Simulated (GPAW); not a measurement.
Crystal: GaPPt5.

```
Pt Ga P
1.0
     3.91763    0.00000    0.00000
     0.00000    3.91763    0.00000
     0.00000    0.00000    6.88460
Pt Ga P
5 1 1
Cartesian
  0.0000 0.0000 0.0000
  1.9588 0.0000 4.8886
  1.9588 0.0000 1.9960
  0.0000 1.9588 4.8886
  0.0000 1.9588 1.9960
  1.9588 1.9588 0.0000
  0.0000 0.0000 3.4423
```

The cell comes from a database or a generator and needn't be the stable form of this composition.

| Item | Value |
| --- | --- |
| Program | GPAW 26.7.0 |
| Task | relaxation of cell and atoms |
| Functional | BLYP |
| Dispersion | D4 |
| Potentials or basis | PAW data sets generated in the run's folder for this functional |
| Cutoff | 600 eV |
| Basis | pw |
| k mesh | 4 × 4 × 3 |
| Occupations | fermi-dirac, width 0.05 eV |
| Spin | no spin polarisation |

At the start: pressure 3.0 GPa; volume 15.09 Å³/atom.

Question: How do energy, volume and symmetry change on relaxing?

Answer: Over 17 steps the energy falls by 3.8 meV/atom and the volume is 15.32 Å³/atom (+1.5 %); space group P4/mmm (No. 123, to 0.05 Å).

The path:
```
step  energy change (eV)  largest force (eV/Å)  pressure (GPa)  volume (Å³)
   1              0.0000                0.0042            3.04       105.66
   2             -0.0030                0.0059            2.76       105.79
   3             -0.0080                0.0086            2.23       106.04
   4             -0.0137                0.0117            1.51       106.38
   5             -0.0186                0.0146            0.69       106.79
   6             -0.0217                0.0167           -0.14       107.21
   7             -0.0228                0.0167           -0.85       107.58
   8             -0.0232                0.0146           -1.32       107.83
   9             -0.0233                0.0144           -1.30       107.82
  10             -0.0236                0.0141           -1.24       107.79
  11             -0.0239                0.0134           -1.16       107.75
  12             -0.0244                0.0124           -1.05       107.69
  13             -0.0250                0.0101           -0.92       107.62
  14             -0.0255                0.0085           -0.77       107.55
  15             -0.0260                0.0069           -0.60       107.46
  16             -0.0265                0.0051           -0.40       107.36
  17             -0.0269                0.0032           -0.17       107.25
```

Final structure:
```cif
data_structure
_symmetry_space_group_name_H-M 'P 1'
_symmetry_Int_Tables_number 1
_cell_length_a 3.9193
_cell_length_b 3.9193
_cell_length_c 6.9820
_cell_angle_alpha 90.000
_cell_angle_beta 90.000
_cell_angle_gamma 90.000
_cell_volume 107.25
loop_
_atom_site_label
_atom_site_type_symbol
_atom_site_fract_x
_atom_site_fract_y
_atom_site_fract_z
_atom_site_occupancy
Pt1 Pt 0.00000 0.00000 0.00000 1
Pt2 Pt 0.50000 0.00000 0.70938 1
Pt3 Pt 0.50000 0.00000 0.29062 1
Pt4 Pt 0.00000 0.50000 0.70938 1
Pt5 Pt 0.00000 0.50000 0.29062 1
Ga1 Ga 0.50000 0.50000 0.00000 1
P1 P 0.00000 0.00000 0.50000 1
```

Caveat: the k mesh is coarse (spacing up to 0.40 Å⁻¹), so the values aren't converged; the data sets keep Ga 3d, Li 1s and Be 1s frozen, and some such compounds lay over 1.5 % in volume off other programs; the real-space grid changes only in steps as the cell moves; pairwise dispersion overbinds metals, which lowers pressure and volume.

Timing: the BLYP+D4 cell relaxation behind this (7 atoms in its input) took 12 min of wall time on one thread of Arm Neoverse V2. The host was shared with other jobs, which can slow a run.
